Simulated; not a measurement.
# TaO3: convergence with scf exx energy threshold

Input of the first run (scf exx energy threshold 0.01); the others differ in this setting and in those tied to it:

input.yaml

```yaml
crystal:
  lattice:
    - [3.96034437, 0.0, 0.0]
    - [0.0, 3.96034437, 0.0]
    - [0.0, 0.0, 3.96034437]
  atoms:
    - { symbol: Ta, position: [0.5, 0.5, 0.5] }
    - { symbol: O, position: [0.5, 0.0, 0.5] }
    - { symbol: O, position: [0.5, 0.5, 0.0] }
    - { symbol: O, position: [0.0, 0.5, 0.5] }
hamiltonian:
  xc: hse06
  pseudopotentials: { kind: paw, source: jth }
kpoints:
  mp_grid: { grid: [4, 4, 4] }
scf:
  occupations: { method: gaussian, width: 0.1 }
  exx: { energy_threshold: 0.01 }
output:
  forces: true
  stress: true
  eigenvalues: true
```

Potentials or basis: JTH PAW.

Launch:

```bash
$ dft run input.yaml --threads 2 --pin off --max-ram 5632MiB --backend cpu --events-out ev --progress --plain --runs-dir out
```

The cell comes from a database or a generator and needn't be the stable form of this composition.

Hardware: 2 threads of Intel(R) Xeon(R) 6975P-C (Granite Rapids), on a shared host.

| scf exx energy threshold | energy less the tightest run, at zero smearing (meV/atom) | SCF cycles | CPU time (s) | peak memory (GiB) |
| --- | --- | --- | --- | --- |
| 0.01 | 0.00 | 18 | 92 | 4.6 |
| 0.001 | 0.00 | 18 | 92 | 4.7 |
| 0.0001 | 0.00 | 18 | 88 | 4.6 |
| 1e-05 | 0.00 | 18 | 94 | 4.7 |
| 1e-06 | 0.00 | 20 | 91 | 4.6 |
| 1e-07 | 0.00 | 22 | 90 | 4.7 |

Against the tightest run, the energy stays within 1 meV/atom from 0.01 on. The tightest run that finished is the yardstick and may itself not be fully converged.

Caveat, for the tightest run too: the k mesh is coarse (spacing up to 0.40 Å⁻¹), so the values aren't converged, least of all with exact exchange; an odd number of electrons without spin polarisation forces a metal; a magnetic or distorted state may lie lower. The run has no spin-orbit coupling, so splittings on Ta are missing.
